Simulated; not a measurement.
# CuS (Cmcm): the volume at zero pressure

Where does the pressure of CuS (Cmcm) vanish?

Method: DFT PBE, scalar-relativistic, plane waves, PAW.

## (1) The structure to begin with

Symmetry: Cmcm, No. 63, orthorhombic system. The conventional cell has a = 3.763 Å, b = 6.568 Å, c = 16.225 Å, α = 90.00°, β = 90.00°, γ = 90.00°. Around Cu (site symmetry m2m) lie 3 S at 2.17 to 2.18 Å. Cu (site symmetry m) has 4 S at 2.28 to 2.33 Å as nearest neighbours. Around S (site symmetry m2m) lie 5 Cu at 2.17 to 2.33 Å. Around S (site symmetry m) lie 1 S at 2.03 Å and 3 Cu at 2.28 to 2.32 Å.

As a file:

```cif
data_structure
_symmetry_space_group_name_H-M 'Cmcm'
_symmetry_Int_Tables_number 63
_cell_length_a 3.7630
_cell_length_b 6.5680
_cell_length_c 16.2250
_cell_angle_alpha 90.000
_cell_angle_beta 90.000
_cell_angle_gamma 90.000
_cell_volume 401.01
loop_
_atom_site_label
_atom_site_type_symbol
_atom_site_symmetry_multiplicity
_atom_site_Wyckoff_symbol
_atom_site_fract_x
_atom_site_fract_y
_atom_site_fract_z
_atom_site_occupancy
Cu1 Cu 4 c 0.00000 0.36230 0.25000 1
Cu2 Cu 8 f 0.00000 0.33720 0.60700 1
S1 S 4 c 0.00000 0.30680 0.75000 1
S2 S 8 f 0.00000 0.00080 0.56270 1
```

Starting moments: Cu 1.00 μB.

## (2) First run, at the start cell

input.yaml reads:

```yaml
crystal:
  lattice:
    - [1.8815, -3.284, 0.0]
    - [1.8815, 3.284, 0.0]
    - [0.0, 0.0, 16.225]
  atoms:
    - { symbol: Cu, position: [0.6377, 0.3623, 0.75], spin: 1.0 }
    - { symbol: Cu, position: [0.3623, 0.6377, 0.25], spin: 1.0 }
    - { symbol: Cu, position: [0.6628, 0.3372, 0.107], spin: 1.0 }
    - { symbol: Cu, position: [0.3372, 0.6628, 0.607], spin: 1.0 }
    - { symbol: Cu, position: [0.3372, 0.6628, 0.893], spin: 1.0 }
    - { symbol: Cu, position: [0.6628, 0.3372, 0.393], spin: 1.0 }
    - { symbol: S, position: [0.6932, 0.3068, 0.25] }
    - { symbol: S, position: [0.3068, 0.6932, 0.75] }
    - { symbol: S, position: [0.9992, 0.0008, 0.0627] }
    - { symbol: S, position: [0.0008, 0.9992, 0.5627] }
    - { symbol: S, position: [0.0008, 0.9992, 0.9373] }
    - { symbol: S, position: [0.9992, 0.0008, 0.4373] }
basis:
  ecutwfc: 420
  ecutrho_ratio: 4
kpoints:
  mp_grid: { grid: [8, 8, 2] }
hamiltonian:
  xc: pbe
  pseudopotentials: { kind: paw, frozen_core: stored }
scf:
  occupations: { method: gaussian, width: 0.05 }
output:
  forces: true
  stress: true
  eigenvalues: true
  populations: true
magnetization:
  spin_polarized: true
relax:
  f_tol: 0.01
  max_steps: 60
  cell: { stress_tol: 0.04 }
```

Started as:

```
dft run input.yaml --threads 4 --pin off --max-ram 10240MiB --backend cpu --events-out ev --progress --plain --runs-dir out
```

What it wrote:

```text
Warning: RAYON_NUM_THREADS=4 ignored (pool sized by the plan → 4); use --threads N
Engine: dft, x86_64-unknown-linux-gnu
Pseudopotentials: kind: paw
Pseudopotential: Cu, paw, valence charge 19, recommended cutoff 420 eV (normal), Cu.paw
Pseudopotential: S, paw, valence charge 6, recommended cutoff 420 eV (normal), S.paw
Functional definition: PBE
  parameter kappa = 0.804
  parameter beta = 0.06672455060314922
  exchange = pbe_x(kappa = kappa, mu = beta*pi^2/3)
  correlation = pbe_c(beta = beta)
Crystal: 12 atoms, lattice volume = 200.504 Å³
Basis set: ecut = 420 eV, 3927 PW (Γ), exchange–correlation on 54×54×240 points (8 copies of the dense FFT grid, shifted against one another)
Bands: 94, of which v1, the nominal top of the filled ones, is band 75 counted from 1 (74 counted from 0)
Symmetry: 8 space group operations
Space group: Cmcm (ITA 63), of the structure as read, at distance tolerance 5.9e-5 Å
Magnetic group: BNS 63.457 (UNI 555), of the structure as read, at distance tolerance 5.9e-5 Å
k-points: 42 of 128
Non-local potential: Cu, projectors of the file, l = 0: 3, l = 1: 2, l = 2: 3, l = 3: 1
Non-local potential: S, projectors of the file, l = 0: 2, l = 1: 2, l = 2: 2
PAW form: soft (Blöchl's): semilocal exchange-correlation on the pseudo side does not see the compensation charge
PAW one-centre angular grid: Cu, 590 points (default); XC on 64 Gauss nodes
PAW one-centre angular grid: S, 110 points (default); XC on 64 Gauss nodes
Initial density: superposition of atomic densities (chi_scale 0.1, normalization cell)
Starting moments: Σ|m| = 6 μB on 6 of 12 sites
Initial wavefunctions: pseudopotential atomic-orbital guess
Functional: x = pbe(κ = 0.804, μ = 0.2195149727645171), c = pbe(β = 0.06672455060314922)
SCF iter   1: F=—  HF=-45171.393337 eV  |F-HF|=—  |Δ(HF+E_count)|=         —  Δρ=1.40e-1 (↑1.40e-1 ↓4.02e-2)  dr2=4.68e1  dr2_m=5.43e0  M=1.515 μB ∫|m|=2.296 μB  β_m=0.30  ethr=3.10e-3  ⟨swp⟩=5.8  Hψ=30103  notcnv=0  defer=79
preconditioner: auto → Kerker (q_TF=auto, 2.599 Å⁻¹)  [metal: Δε(μ)=0.007 eV  Ē_g=8.694 eV  σ=0.050 eV  W_gap=0.08  n_scr=66 (ndim 8)  ℏωp=26.5 eV  f_vac=0.004  D(μ)=8.38/eV (n_scr^D=80)]
spin=Collinear: Kerker preconditioning applied to the charge; magnetization (m = ρ↑ − ρ↓) channel mixes plain (no charge-response kernel on spin).
SCF iter   2: F=—  HF=-45166.751366 eV  |F-HF|=—  |Δ(HF+E_count)|=    4.64e0  Δρ=6.78e-2 (↑4.90e-2 ↓6.78e-2)  dr2=1.93e0  dr2_m=5.69e0  M=0.640 μB ∫|m|=1.049 μB  β_m=0.30  ethr=3.10e-3  ⟨swp⟩=2.8  Hψ=16343  notcnv=0  defer=1017
SCF iter   3: F=—  HF=-45165.910273 eV  |F-HF|=—  |Δ(HF+E_count)|=   8.41e-1  Δρ=5.36e-2 (↑5.36e-2 ↓3.18e-2)  dr2=2.38e0  dr2_m=3.06e0  M=0.526 μB ∫|m|=0.925 μB  β_m=0.30  ethr=1.29e-3  ⟨swp⟩=2.3  Hψ=15125  notcnv=0  defer=1020
SCF iter   4: F=—  HF=-45165.411246 eV  |F-HF|=—  |Δ(HF+E_count)|=   4.99e-1  Δρ=3.33e-2 (↑3.33e-2 ↓3.29e-2)  dr2=2.66e-1  dr2_m=1.92e0  M=0.354 μB ∫|m|=0.653 μB  β_m=0.30  ethr=1.29e-3  ⟨swp⟩=2.1  Hψ=11385  notcnv=0  defer=1020
SCF iter   5: F=—  HF=-45165.532230 eV  |F-HF|=—  |Δ(HF+E_count)|=   1.21e-1  Δρ=3.06e-2 (↑2.00e-2 ↓3.06e-2)  dr2=2.09e-1  dr2_m=1.16e0  M=0.221 μB ∫|m|=0.475 μB  β_m=0.30  ethr=1.77e-4  ⟨swp⟩=2.1  Hψ=12723  notcnv=0  defer=1010
SCF iter   6: F=—  HF=-45165.669264 eV  |F-HF|=—  |Δ(HF+E_count)|=   1.37e-1  Δρ=2.52e-2 (↑1.31e-2 ↓2.52e-2)  dr2=2.48e-1  dr2_m=6.68e-1  M=0.163 μB ∫|m|=0.364 μB  β_m=0.30  ethr=1.40e-4  ⟨swp⟩=2.5  Hψ=10588  notcnv=0  defer=1010
Mixer restart at iter 6: flushing history
spin-set hold released at iteration 6 (site moments contracting): the magnetisation degrees of freedom join the quasi-Newton model from the next iteration; the mixer history was flushed
SCF iter   7: F=—  HF=-45165.684094 eV  |F-HF|=—  |Δ(HF+E_count)|=   1.48e-2  Δρ=1.57e-2 (↑1.28e-2 ↓1.57e-2)  dr2=3.78e-2  dr2_m=3.72e-1  M=0.134 μB ∫|m|=0.297 μB  β_m=0.64  ethr=1.40e-4  ⟨swp⟩=2.0  Hψ=9917  notcnv=0  defer=1010
SCF iter   8: F=—  HF=-45165.866106 eV  |F-HF|=—  |Δ(HF+E_count)|=   1.82e-1  Δρ=1.41e-2 (↑7.69e-3 ↓1.41e-2)  dr2=5.84e-1  dr2_m=2.01e-2  M=0.033 μB ∫|m|=0.090 μB  β_m=0.49  ethr=2.52e-5  ⟨swp⟩=2.1  Hψ=15174  notcnv=0  defer=1018
SCF iter   9: F=—  HF=-45165.716897 eV  |F-HF|=—  |Δ(HF+E_count)|=   1.49e-1  Δρ=1.29e-3 (↑1.29e-3 ↓6.42e-4)  dr2=6.25e-3  dr2_m=4.08e-4  M=0.008 μB ∫|m|=0.037 μB  β_m=0.74  ethr=2.52e-5  ⟨swp⟩=2.2  Hψ=14667  notcnv=0  defer=1018
SCF iter  10: F=—  HF=-45165.719524 eV  |F-HF|=—  |Δ(HF+E_count)|=   2.63e-3  Δρ=1.39e-3 (↑1.39e-3 ↓1.25e-3)  dr2=8.85e-3  dr2_m=2.96e-5  M=0.002 μB ∫|m|=0.014 μB  β_m=0.72  ethr=4.16e-6  ⟨swp⟩=2.0  Hψ=11346  notcnv=0  defer=1018
SCF iter  11: F=—  HF=-45165.719537 eV  |F-HF|=—  |Δ(HF+E_count)|=   1.31e-5  Δρ=1.17e-3 (↑1.16e-3 ↓1.17e-3)  dr2=1.06e-2  dr2_m=5.57e-6  M=0.001 μB ∫|m|=0.008 μB  β_m=0.57  ethr=4.16e-6  ⟨swp⟩=2.0  Hψ=13489  notcnv=0  defer=1018
SCF iter  12: F=—  HF=-45165.718728 eV  |F-HF|=—  |Δ(HF+E_count)|=   8.09e-4  Δρ=6.03e-4 (↑5.91e-4 ↓6.03e-4)  dr2=3.31e-3  dr2_m=7.74e-7  M=0.000 μB ∫|m|=0.003 μB  β_m=0.39  ethr=4.16e-6  ⟨swp⟩=1.0  Hψ=6876  notcnv=0  defer=1018
SCF iter  13: F=—  HF=-45165.718468 eV  |F-HF|=—  |Δ(HF+E_count)|=   2.60e-4  Δρ=2.03e-4 (↑2.03e-4 ↓1.97e-4)  dr2=7.04e-4  dr2_m=9.64e-7  M=0.000 μB ∫|m|=0.002 μB  β_m=0.42  ethr=2.21e-6  ⟨swp⟩=1.0  Hψ=6876  notcnv=0  defer=1018
SCF iter  14: F=—  HF=-45165.718425 eV  |F-HF|=—  |Δ(HF+E_count)|=   4.30e-5  Δρ=2.76e-5 (↑2.65e-5 ↓2.76e-5)  dr2=1.83e-5  dr2_m=4.16e-7  M=-0.000 μB ∫|m|=0.002 μB  β_m=0.70  ethr=4.69e-7  ⟨swp⟩=2.3  Hψ=10356  notcnv=0  defer=1018
SCF iter  15: F=—  HF=-45165.718396 eV  |F-HF|=—  |Δ(HF+E_count)|=   2.87e-5  Δρ=2.51e-5 (↑1.81e-5 ↓2.51e-5)  dr2=4.43e-6  dr2_m=1.63e-7  M=-0.000 μB ∫|m|=0.001 μB  β_m=0.85  ethr=1.22e-8  ⟨swp⟩=2.0  Hψ=10316  notcnv=0  defer=1018
SCF iter  16: F=—  HF=-45165.718398 eV  |F-HF|=—  |Δ(HF+E_count)|=   1.85e-6  Δρ=8.90e-6 (↑8.74e-6 ↓8.90e-6)  dr2=8.66e-7  dr2_m=2.62e-9  M=-0.000 μB ∫|m|=0.000 μB  β_m=0.93  ethr=2.95e-9  ⟨swp⟩=2.0  Hψ=10672  notcnv=0  defer=1018
SCF iter  17: F=—  HF=-45165.718398 eV  |F-HF|=—  |Δ(HF+E_count)|=   2.56e-7  Δρ=4.05e-6 (↑3.53e-6 ↓4.05e-6)  dr2=7.60e-8  dr2_m=1.54e-9  M=0.000 μB ∫|m|=0.000 μB  β_m=0.96  ethr=6.67e-11  ⟨swp⟩=8.8  Hψ=38769  notcnv=0
SCF iter  18: F=—  HF=-45165.718399 eV  |F-HF|=—  |Δ(HF+E_count)|=   2.66e-8  Δρ=3.50e-6 (↑3.50e-6 ↓2.98e-6)  dr2=5.50e-8  dr2_m=1.86e-10  M=0.000 μB ∫|m|=0.000 μB  β_m=0.72  ethr=5.07e-11  ⟨swp⟩=3.2  Hψ=20228  notcnv=0
SCF iter  19: F=-45165.718399 eV  HF=-45165.718399 eV  |F-HF|=1.30e-9  |Δ(HF+E_count)|=   1.45e-8  Δρ=8.77e-7 (↑5.22e-7 ↓8.77e-7)  dr2=2.65e-9  dr2_m=1.32e-10  M=0.000 μB ∫|m|=0.000 μB  ethr=3.66e-11  ⟨swp⟩=3.0  Hψ=19625  notcnv=0
WARN: the starting moments were not kept: the SCF closed with an absolute magnetisation of 2.4e-5 μB, where they sum to 6 μB in size (6 sites). That is at most 0.1 of that sum. Measured as dr2_m measures the in/out step, that magnetisation stands 3.5e-11 eV from none, at or under the dr2_threshold of 1.0e-7 eV: it is no larger than a step whose dr2_m would equal this threshold. The system may hold no moment; this SCF shows only that its start led to no more than that. To try another start: raise the starting moments (crystal.atoms[].spin, magnetization.per_species, magnetization.initial_magnetization, or on a non-collinear deck that types none of these the spinor_matrix: blocks that start its atoms; where the total moment is fixed, keep their sum and leave initial_magnetization as it is; typed ones take the place of any that the run laid by itself, positive ones on a crystal's lanthanoids without a Hubbard term where scf.initial_density.shell_occupations: [] is typed) or, if the notice of its spin-set hold's release reads "site moments contracting" or "site moments show no strong build", lengthen the hold (scf.mixing.spin_hold: { on: { confirm: 4 } }). Each may lead to a state that holds a moment. A second SCF, from the converged charge density, with the starting moments and any scf.initial_density.shell_occupations laid on it anew, would have followed, and was not run: the deck does not ask for one (magnetization.retry_lost_moments is false, the default). To let it run, set magnetization.retry_lost_moments: true and run the deck again, where that key's refused combinations let it; where memory then withholds it, that run's warning says so.
SCF 1 converged in 19 iterations: F = -45165.718399 eV  dr2 = 2.65e-9
relax step   1: F+E_penalty+E_count = -45165.71839851 eV  Δ(F+E_penalty+E_count) = +0.000e0 eV  max|allowed force component| = 1.010e0 eV/Å  Δτ_max = 0.0000 Å  P = +3.172 GPa  Ω = 200.504 Å³  (19 SCF iters, dr2 threshold 1.00e-7 eV, accepted)
[... from here on, the SCF cycles and remarks between the steps are left out ...]
relax step   2: F+E_penalty+E_count = -45165.82829800 eV  Δ(F+E_penalty+E_count) = -1.099e-1 eV  max|allowed force component| = 1.937e-1 eV/Å  Δτ_max = 0.0219 Å  P = +1.031 GPa  Ω = 204.461 Å³  energy of the carried Pulay correction = -1.339e-3 eV  (10 SCF iters, dr2 threshold 1.20e-6 eV, accepted)
relax step   3: F+E_penalty+E_count = -45165.84031928 eV  Δ(F+E_penalty+E_count) = -1.202e-2 eV  max|allowed force component| = 5.217e-2 eV/Å  Δτ_max = 0.0093 Å  P = +0.151 GPa  Ω = 206.357 Å³  energy of the carried Pulay correction = -1.971e-3 eV  (9 SCF iters, dr2 threshold 1.20e-6 eV, accepted)
relax step   4: F+E_penalty+E_count = -45165.84364785 eV  Δ(F+E_penalty+E_count) = -3.329e-3 eV  max|allowed force component| = 1.113e-2 eV/Å  Δτ_max = 0.0470 Å  P = +0.003 GPa  Ω = 206.583 Å³  energy of the carried Pulay correction = -2.046e-3 eV  (9 SCF iters, dr2 threshold 1.93e-7 eV, accepted)
relax step   5: F+E_penalty+E_count = -45165.84419689 eV  Δ(F+E_penalty+E_count) = -5.490e-4 eV  max|allowed force component| = 1.364e-2 eV/Å  Δτ_max = 0.0263 Å  P = -0.031 GPa  Ω = 206.584 Å³  energy of the carried Pulay correction = -2.046e-3 eV  (10 SCF iters, dr2 threshold 7.74e-9 eV, accepted)
relax step   6: F+E_penalty+E_count = -45165.84516192 eV  Δ(F+E_penalty+E_count) = -9.650e-4 eV  max|allowed force component| = 2.424e-2 eV/Å  Δτ_max = 0.0731 Å  P = -0.044 GPa  Ω = 206.320 Å³  energy of the carried Pulay correction = -1.959e-3 eV  (12 SCF iters, dr2 threshold 2.75e-8 eV, accepted)
relax step   7: F+E_penalty+E_count = -45165.84557876 eV  Δ(F+E_penalty+E_count) = -4.168e-4 eV  max|allowed force component| = 1.394e-2 eV/Å  Δτ_max = 0.0069 Å  P = -0.048 GPa  Ω = 206.314 Å³  energy of the carried Pulay correction = -1.957e-3 eV  (9 SCF iters, dr2 threshold 3.67e-8 eV, accepted)
relax step   8: F+E_penalty+E_count = -45165.84582548 eV  Δ(F+E_penalty+E_count) = -2.467e-4 eV  max|allowed force component| = 4.694e-4 eV/Å  Δτ_max = 0.0047 Å  P = -0.000 GPa  Ω = 206.171 Å³  energy of the carried Pulay correction = -1.909e-3 eV  (8 SCF iters, dr2 threshold 3.85e-8 eV, accepted)
relax step   9: F+E_penalty+E_count = -45165.84751637 eV  Δ(F+E_penalty+E_count) = -1.691e-3 eV  max|allowed force component| = 4.135e-4 eV/Å  Δτ_max = 0.0000 Å  P = -0.007 GPa  Ω = 206.171 Å³  stress off target by 1.31e-2 GPa  SCF on the basis re-selected at this cell (its energy is not comparable with the rows above)  (11 SCF iters)
basis re-selected at this cell: Δ(F+E_penalty+E_count) = -1.691e-3 eV, ΔP = -0.007 GPa vs the last step (what re-selecting the basis moved, of the pressure what is left beyond the Pulay correction that the steps carried, after the strain that the cell walked since its last selection, with what the two solves' SCF thresholds leave and, on support functions, any second-order correction that the steps lacked; it is no measure of the basis error at this ecutwfc). This SCF's stress stands 1.31e-2 GPa from its target on what of the cell is left free (relax.cell.stress_tol is 4.00e-2 GPa) and its largest allowed force component is 4.13e-4 eV/Å (relax.f_tol is 1.00e-2 eV/Å): within both
SCF converged after 11 iterations
Magnetization: -0.0000 μB (75.0000 up, 75.0000 down)
Absolute magnetization: 0.0000 μB (∫|ρ↑−ρ↓|, with the PAW one-centre terms)
Spin contamination: 0.0000 ħ² per cell (⟨S²⟩ above its minimum at these occupations)
Per-site moments (μB) at R_I (Å): [(7.087250598161522e-10, 0.9014181286871981), (7.087249642189424e-10, 0.9014181286871981), (-1.7415004126478817e-10, 0.9497061492632666), (-1.741499821499713e-10, 0.9497061492632666), (-1.7414999208533972e-10, 0.9497061492632666), (-1.7415028883214168e-10, 0.9497061492632666), (3.526879165385454e-10, 0.9014181286871981), (3.526883372768827e-10, 0.9014181286871981), (-4.5556266758814077e-10, 0.8751180934026886), (-4.5556275021572294e-10, 0.8751180934026872), (-4.5556269186105584e-10, 0.8751180934026886), (-4.555626990206124e-10, 0.8751180934026872)]
Free energy (F): -45165.847516 eV
Harris-Foulkes:  -45165.847516 eV  (|F-HF|=7.28e-12)
Internal energy: -45165.844757 eV  (E = F + TS)
E sigma→0 (E₀):  -45165.846137 eV
Entropy (-TS):   -0.002759 eV (-0.230 meV/atom)
Fermi energy:    9.053288 eV
--- Per-component energies (eV) ---
  E_band       = -2921.036311
  E_kinetic    = 2438.561184
  E_local      = -33801.653497  (includes V_loc(G=0)·N_el)
  E_nonlocal   = 2536.953715
  E_hartree    = 14947.789268
  E_xc         = -1114.170205
  E_vxc        = -1210.520185  (∫ρ·V_xc dr)
  E_paw        = -13600.603401  (= ΣΔE_a)
  E_vpaw       = -2779.957753  (= ΣTr[D̂ρ^β])
  E_aug_tail   = 0.001741  (compensation charges beyond the density's cutoff)
  E_ewald      = -16572.723562
  E_smearing   = -0.002759  (= −TS)
  E_closure    = -0.000000  (closes the sum)
  Σ components = -45165.847516   (vs F -45165.847516, Δ=0.00e0)
--- Forces (eV/Å), atoms counted from 1 ---
  atom   1  Cu     0.00000000     0.00008430     0.00000000
  atom   2  Cu     0.00000000    -0.00008430     0.00000000
  atom   3  Cu     0.00000000     0.00041346     0.00033304
  atom   4  Cu     0.00000000    -0.00041346     0.00033304
  atom   5  Cu     0.00000000    -0.00041346    -0.00033304
  atom   6  Cu     0.00000000     0.00041346    -0.00033304
  atom   7  S      0.00000000    -0.00015251     0.00000000
  atom   8  S      0.00000000     0.00015251     0.00000000
  atom   9  S     -0.00000000     0.00007505     0.00007355
  atom  10  S     -0.00000000    -0.00007505     0.00007355
  atom  11  S     -0.00000000    -0.00007505    -0.00007355
  atom  12  S     -0.00000000     0.00007505    -0.00007355
  max |Σ_I F_I| component: 2.78e-17 eV/Å
--- Stress (GPa, compression-positive) ---
       -0.003626       0.000000       0.000000
        0.000000      -0.004397       0.000000
        0.000000       0.000000      -0.013100
  P = ⅓ Tr σ = -0.0070 GPa (-0.070 kbar)
--- Band table (eV; the first three rows and the last of 84) ---
  k-point 0 ↑: bands = ["-103.1239", "-103.1239", "-103.1109", "-103.1109", "-103.1109", "-103.1109", "-60.5987", "-60.5987", "-60.5534", "-60.5534", "-60.5240", "-60.5240", "-60.5240", "-60.5240", "-60.5122", "-60.5122", "-60.5122", "-60.5122", "-60.4607", "-60.4607", "-60.4606", "-60.4606", "-60.3799", "-60.3799", "-6.6302", "-6.6058", "-4.9557", "-4.8230", "-3.4622", "-3.2849", "2.1809", "2.6647", "3.9683", "4.2469", "4.2721", "4.2925", "4.3430", "4.4003", "4.4116", "4.4311", "4.4678", "4.4687", "5.2184", "5.2316", "5.2343", "5.2458", "6.4803", "6.5060", "6.6325", "6.6464", "6.6895", "6.6912", "6.7002", "6.7244", "6.7510", "6.7849", "6.8109", "6.8328", "6.8466", "6.9203", "6.9354", "6.9609", "7.3871", "8.1867", "8.3025", "8.3503", "8.3598", "8.3697", "9.3652", "9.5120", "9.5696", "9.7296", "9.7643", "9.7706", "9.8891", "9.9653", "10.0075", "11.0912", "11.1468", "11.4448", "11.8585", "12.5415", "13.1225", "13.7480", "14.4822", "14.8206", "15.1173", "15.2991", "15.4019", "15.4586", "15.6195", "15.7801", "15.8061", "15.9441"]
[... 3 lines left out ...]
--- Relaxed structure (8 steps of the walk, 8 accepted, 1 SCFs on fresh bases) ---
  F+E_penalty+E_count = -45165.84751637 eV   max|allowed force component| = 4.135e-4 eV/Å   (the final SCF, on the basis selected at the relaxed cell)
  cell:  # Å, volume = 206.1712 Å³
    - [1.8900345572149966, -3.3167735543756094, 0.0]
    - [1.8900345572149966, 3.3167735543756094, 0.0]
    - [0.0, 0.0, 16.44418722298935]
  atoms:
    - { symbol: Cu, position: [0.6132061973962135, 0.3867938026037865, 0.7499999999999999] }
    - { symbol: Cu, position: [0.3867938026037865, 0.6132061973962135, 0.24999999999999997] }
    - { symbol: Cu, position: [0.661145990533526, 0.33885400946647404, 0.10782995916302184] }
    - { symbol: Cu, position: [0.33885400946647404, 0.661145990533526, 0.6078299591630217] }
    - { symbol: Cu, position: [0.33885400946647404, 0.661145990533526, 0.892170040836978] }
    - { symbol: Cu, position: [0.661145990533526, 0.33885400946647404, 0.39217004083697815] }
    - { symbol: S, position: [0.716218774450576, 0.283781225549424, 0.24999999999999997] }
    - { symbol: S, position: [0.283781225549424, 0.716218774450576, 0.7499999999999999] }
    - { symbol: S, position: [0.9946360335651148, 0.005363966434885237, 0.06446972613929342] }
    - { symbol: S, position: [0.005363966434885237, 0.9946360335651148, 0.5644697261392934] }
    - { symbol: S, position: [0.005363966434885237, 0.9946360335651148, 0.9355302738607064] }
    - { symbol: S, position: [0.9946360335651148, 0.005363966434885237, 0.4355302738607066] }
--- Löwdin populations: 12 sites ---
  site symbol       q [e]    m [muB]
     0     Cu     18.3867     0.0000
     1     Cu     18.3867     0.0000
     2     Cu     18.3573    -0.0000
     3     Cu     18.3573    -0.0000
     4     Cu     18.3573    -0.0000
     5     Cu     18.3573    -0.0000
     6      S      6.7111     0.0000
     7      S      6.7111     0.0000
     8      S      6.2983    -0.0000
     9      S      6.2983    -0.0000
    10      S      6.2983    -0.0000
    11      S      6.2983    -0.0000
  spilling = 0.007881 (of n_electrons = 150.000000)
```

Wall time 3 min (4 threads of Intel Xeon Platinum 8488C (Sapphire Rapids), shared host); peak memory 1.5 GiB.

Relaxation path:

| step | energy from step 1 (meV/atom) | largest force component (eV/Å) | pressure (GPa) | volume (Å³/atom) |
| --- | --- | --- | --- | --- |
| 1 | 0.0 | 1.010 | 3.17 | 16.709 |
| 2 | -9.2 | 0.194 | 1.03 | 17.038 |
| 3 | -10.2 | 0.052 | 0.15 | 17.196 |
| 4 | -10.4 | 0.011 | 0.00 | 17.215 |
| 5 | -10.5 | 0.014 | -0.03 | 17.215 |
| 6 | -10.6 | 0.024 | -0.04 | 17.193 |
| 7 | -10.6 | 0.014 | -0.05 | 17.193 |
| 8 | -10.6 | 0.000 | 0.00 | 17.181 |
| 9 | -10.8 | 0.000 | -0.01 | 17.181 |

Step 1 is the start. Step 9 repeats the geometry before it on a plane-wave basis chosen anew for the final cell, which shifts the energy by -0.1 meV/atom. The run keeps the 8 symmetry operations that it found, so it can't reach a distortion that breaks them.

Result: volume 17.181 Å³/atom, pressure -0.01 GPa, a metal on this mesh, no moment left.

## (3) What came out

| quantity | value |
| --- | --- |
| volume | 17.181 Å³/atom |
| pressure | -0.01 GPa |
| conventional cell | a = 3.780 Å, b = 6.634 Å, c = 16.444 Å, α = 90.00°, β = 90.00°, γ = 90.00° |
| gap on the mesh | none (metal) |

The volume went from 16.71 to 17.18 Å³/atom (+2.8 %), where 0.01 GPa is left. A run loses the moments it was seeded with; other starts can end magnetic.
